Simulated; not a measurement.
# Tb in [Xe] 4f9 6s2: an all-electron calculation

What are the levels of neutral terbium, how large are its shells, and how does its energy divide?

Method: Dirac Kohn-Sham, BLYP, spin-unpolarised, spherical densities, finite nucleus; open shells fill j = l - 1/2 first. Code: a radial shooting solver on a logarithmic mesh, Libxc functionals.

### Step 1. What is computed

```
element            : terbium (Z = 65)
charge             : 0
electrons          : 65
configuration      : [Xe] 4f9 6s2
nuclear rms radius : 5.06 fm
```

### Step 2. The calculation

Input:

```text
Z 65
configuration [Xe] 4f9 6s2
relativity Dirac
functional b88,lyp
spin unpolarised
j_filling energy
nucleus finite rms 5.06 fm
c 137.035999084
```

On the command line:

```console
$ python run_ks.py task.json out
```

All runs below come from this command, one after another.

Q: Predict the outcome of this run.

**Answer**, as computed:

| quantity | value |
| --- | --- |
| total energy | -11718.8398 hartree |
| exchange-correlation share of it | 2.20 % |
| −T/E | 1.0935 |
| highest occupied level | 4f7/2, -2.321 eV |
| most extended occupied level | 6s1/2, <r> = 4.15 bohr |
| radius at density 0.001 e/bohr³ | 5.17 bohr |
| maxima of the radial density | 4 |
| ionisation energy, NIST | 5.864 (exp.) eV |

**Reading.** 6 principal shells are occupied and 4 maxima appear in the radial density; where shells overlap, one shows as a shoulder or not at all. −T/E is 1.094: with relativity the kinetic term as defined here no longer equals −E. Minus the highest eigenvalue, 2.321 eV, is 40 % of the tabulated ionisation energy (5.864 eV); the potential of a semilocal functional falls off too fast, so its top eigenvalue is too shallow. Spin polarisation and multiplet splitting are left out.

**Sources of the measured values.**

NIST reports: ionisation energy of Tb 5.8638 ± 0.0006 eV.

Cost: the run behind this took 0.16 s of wall time on one thread (processor not recorded).
